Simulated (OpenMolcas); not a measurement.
# Ir⁶⁺ among point charges: CASSCF and CASPT2 levels and susceptibility, part 2 of 2

How does a field of 6 point charges split the states of Ir⁶⁺, and what χT follows?

OpenMolcas 26.06; ANO-RCC-VDZP, DKH2, active space 3 electrons in 5 orbitals (5d), orbitals: per spin and parity. Surroundings: 6 point charges of -1 e arranged as an octahedron (Oh), 2.05 Å from the ion. Earlier steps stand in the parts before.

**6. CASPT2: IPEA 0.25, imaginary shift 0.1 (closed shells correlated: 5s 5p)**

a.inp reads:

```
>>> COPY JOB001 $Project.JobIph
&CASPT2
Multistate=10 1 2 3 4 5 6 7 8 9 10
NoMult
Frozen=14 16
IPEA=0.25
Imaginary=0.1
MaxIter=60
WThr=0.0 0.3 0.05
PrWF=0.5
NoMix
>>> COPY JOB002 $Project.JobIph
&CASPT2
Multistate=40 1 2 3 4 5 6 7 8 9 10 11 12 13 14 15 16 17 18 19 20 21 22
23 24 25 26 27 28 29 30 31 32 33 34 35 36 37 38 39 40
NoMult
Frozen=14 16
IPEA=0.25
Imaginary=0.1
MaxIter=60
WThr=0.0 0.3 0.05
PrWF=0.5
NoMix
```

The log of the run:

```text
Orbital specifications:
      -----------------------

      Symmetry species                           1   2
                                                ag  au
      Frozen orbitals                           14  16
      Inactive orbitals                          1   3
      Active orbitals                            5   0
      Secondary orbitals                         7  13
      Deleted orbitals                           0   0
      Number of basis functions                 27  32
Type of calculation                        SS-CASPT2
      Fock operator                              state-specific
      IPEA shift                                 0.25
      Real shift                                 0.00
      Imaginary shift                            0.10
      The input orbitals will be transformed to quasi-canonical
Reference energy:      -17811.8115682167
      E2 (Non-variational):      -0.1365254931
      Shift correction:          -0.0000479137
      E2 (Variational):          -0.1365734068
      Total energy:          -17811.9481416235
      Residual norm:              0.0000001479
      Reference weight:           0.97569
      Contributions to the CASPT2 correlation energy
      Active & Virtual Only:         -0.0087457029
      One Inactive Excited:          -0.0633371787
      Two Inactive Excited:          -0.0644426116
Reference energy:      -17811.7970839552
      E2 (Non-variational):      -0.1380254294
      Shift correction:          -0.0000501067
      E2 (Variational):          -0.1380755360
      Total energy:          -17811.9351594912
      Residual norm:              0.0000002233
      Reference weight:           0.97506
      Contributions to the CASPT2 correlation energy
      Active & Virtual Only:         -0.0091046733
      One Inactive Excited:          -0.0640723706
      Two Inactive Excited:          -0.0648483855
::    CASPT2 Root  1     Total energy: -17811.94814162
::    CASPT2 Root  2     Total energy: -17811.93515949
::    CASPT2 Root  3     Total energy: -17811.93555026
::    CASPT2 Root  4     Total energy: -17811.93502576
::    CASPT2 Root  5     Total energy: -17811.92373406
::    CASPT2 Root  6     Total energy: -17811.92383798
::    CASPT2 Root  7     Total energy: -17811.92367528
::    CASPT2 Root  8     Total energy: -17811.87216908
::    CASPT2 Root  9     Total energy: -17811.87234210
::    CASPT2 Root 10     Total energy: -17811.87234648
Orbital specifications:
      -----------------------

      Symmetry species                           1   2
                                                ag  au
      Frozen orbitals                           14  16
      Inactive orbitals                          1   3
      Active orbitals                            5   0
      Secondary orbitals                         7  13
      Deleted orbitals                           0   0
      Number of basis functions                 27  32
Type of calculation                        SS-CASPT2
      Fock operator                              state-specific
      IPEA shift                                 0.25
      Real shift                                 0.00
      Imaginary shift                            0.10
      The input orbitals will be transformed to quasi-canonical
Reference energy:      -17811.7307946443
      E2 (Non-variational):      -0.1425352721
      Shift correction:          -0.0000582149
      E2 (Variational):          -0.1425934870
      Total energy:          -17811.8733881313
      Residual norm:              0.0000001189
      Reference weight:           0.97372
      Contributions to the CASPT2 correlation energy
      Active & Virtual Only:         -0.0113110465
      One Inactive Excited:          -0.0655751290
      Two Inactive Excited:          -0.0656490967
Reference energy:      -17811.7307946443
      E2 (Non-variational):      -0.1427560484
      Shift correction:          -0.0000584972
      E2 (Variational):          -0.1428145457
      Total energy:          -17811.8736091899
      Residual norm:              0.0000001192
      Reference weight:           0.97364
      Contributions to the CASPT2 correlation energy
      Active & Virtual Only:         -0.0113101169
      One Inactive Excited:          -0.0657955767
      Two Inactive Excited:          -0.0656503548
::    CASPT2 Root  1     Total energy: -17811.87338813
::    CASPT2 Root  2     Total energy: -17811.87360919
::    CASPT2 Root  3     Total energy: -17811.87127577
::    CASPT2 Root  4     Total energy: -17811.87126616
::    CASPT2 Root  5     Total energy: -17811.87125086
::    CASPT2 Root  6     Total energy: -17811.86799701
::    CASPT2 Root  7     Total energy: -17811.86402578
::    CASPT2 Root  8     Total energy: -17811.86393639
::    CASPT2 Root  9     Total energy: -17811.86392490
::    CASPT2 Root 10     Total energy: -17811.85017580
::    CASPT2 Root 11     Total energy: -17811.85021013
::    CASPT2 Root 12     Total energy: -17811.84998994
::    CASPT2 Root 13     Total energy: -17811.84796680
::    CASPT2 Root 14     Total energy: -17811.84798592
::    CASPT2 Root 15     Total energy: -17811.84796397
::    CASPT2 Root 16     Total energy: -17811.84228113
::    CASPT2 Root 17     Total energy: -17811.84242002
::    CASPT2 Root 18     Total energy: -17811.83987158
::    CASPT2 Root 19     Total energy: -17811.83991455
::    CASPT2 Root 20     Total energy: -17811.83999608
::    CASPT2 Root 21     Total energy: -17811.83332795
::    CASPT2 Root 22     Total energy: -17811.83328661
::    CASPT2 Root 23     Total energy: -17811.83334291
::    CASPT2 Root 24     Total energy: -17811.83279141
::    CASPT2 Root 25     Total energy: -17811.83300553
::    CASPT2 Root 26     Total energy: -17811.83242582
::    CASPT2 Root 27     Total energy: -17811.82145965
::    CASPT2 Root 28     Total energy: -17811.82141201
::    CASPT2 Root 29     Total energy: -17811.78733118
::    CASPT2 Root 30     Total energy: -17811.78532464
```

This run: 3.2 s of run time, 1 thread of Arm Neoverse V2, shared host.

SS-CASPT2: lowest energy less the reference's lowest, -0.1366 hartree; reference weights 0.970 to 0.976.

Spin-free states, with their symmetry labels:

```
state  degeneracy  E (cm-1)  free-ion L (%)
  4A2           1         0         F (100)
  4T2           3      2830         F (100)
  4T1           3      5354          F (99)
   2E           2     16382          G (82)
  4T1           3     16648          P (99)
  2T1           3     16873          G (80)
  2A1           1     17590         G (100)
  2T2           3     18475          G (95)
  2T1           3     21512          H (54)
  2T2           3     21985          H (81)
   2E           2     23218          H (63)
  2T1           3     23750          P (50)
  2T1           3     25201          H (83)
  2T2           3     25328          D (77)
   2E           2     27809          D (58)
  2A2           1     35294         F (100)
  2T2           3     35728          F (99)
  2T1           3     36627          F (98)
   2E           2     54876         D (100)
  2T2           3     55779          D (99)
```

With spin-orbit coupling:

```
E (cm-1)  Degeneracy  Label  2S+1               g
       0           4     Γ8     4                
    7970           4     Γ8     4                
    9070           2     Γ7     4  1.20 1.20 1.20
   14220           2     Γ6     4  2.87 2.87 2.87
   14400           4     Γ8     4                
   15090           2     Γ7     4  3.07 3.07 3.07
   17190           4     Γ8     4                
   17900           4     Γ8     4                
   19250           2     Γ6     4  4.33 4.33 4.33
   19590           4     Γ8     4                
   20960           2     Γ6     4  2.14 2.14 2.14
   27820           4     Γ8     2                
   27930           2     Γ6     2  1.79 1.79 1.79
   29130           2     Γ7     2  2.76 2.76 2.76
   29610           4     Γ8     2                
   30040           4     Γ8     2                
   30450           2     Γ7     4  2.57 2.57 2.57
   30540           2     Γ6     2  3.50 3.50 3.50
   30620           4     Γ8     4                
   35450           4     Γ8     2                
   36880           2     Γ6     2  1.24 1.24 1.24
   38570           4     Γ8     2                
   38860           2     Γ7     2  3.89 3.89 3.89
   39840           4     Γ8     2
```

Powder χT (cm³ K/mol): 0.11 at 2 K, 0.11 at 5 K, 0.11 at 10 K, 0.11 at 20 K, 0.11 at 50 K, 0.11 at 100 K, 0.11 at 150 K, 0.12 at 200 K, 0.12 at 250 K, 0.12 at 300 K.

**7. The methods side by side**

A. CASSCF
B. SS-CASPT2, IPEA 0.25, imaginary shift 0.1 (closed shells correlated: 5s 5p)

```
method  ground state  first state of that spin (cm-1)  first gap with spin-orbit (cm-1)  χT at 300 K
     A           4A2                         4T2 3179                            7764.8         0.12
     B           4A2                         4T2 2830                            7970.9         0.12
```

**8. Summary of results**

This closing draws on all 2 parts.

| quantity | value |
| --- | --- |
| method | SS-CASPT2, IPEA 0.25, imaginary shift 0.1 (closed shells correlated: 5s 5p) |
| spin-free ground state | 4A2, 1-fold in its orbital part |
| first state of the same spin within the active space | 4T2 at 2830 cm⁻¹ |
| lowest level | 4-fold Γ8 |
| next level | 7970.9 cm⁻¹ |
| χT at 300 K | 0.12 cm³ K/mol |
| effective moment at 300 K | 0.99 μB |

Cost by method:

```
                                              method  time of its own steps  time with the reference
                                           A. CASSCF                  8.6 s                    8.6 s
B. SS-CASPT2, IPEA 0.25, imaginary shift 0.1, +5s 5p                  3.2 s                     12 s
```

Times are of one thread on a shared host.

**Reading.** The spin-free ground state (4A2) comes to 100 % from free-ion F terms and keeps the highest spin of the shell. χT at 300 K is 0.12, against 1.88 cm³ K/mol for the spin alone, so spin-orbit coupling lowers it. CASPT2 does not keep the components of a term degenerate, and the means are used. The field of point charges can differ much from that of real complexes. Point charges carry no covalency, so the field is a model and not that of real ligands.
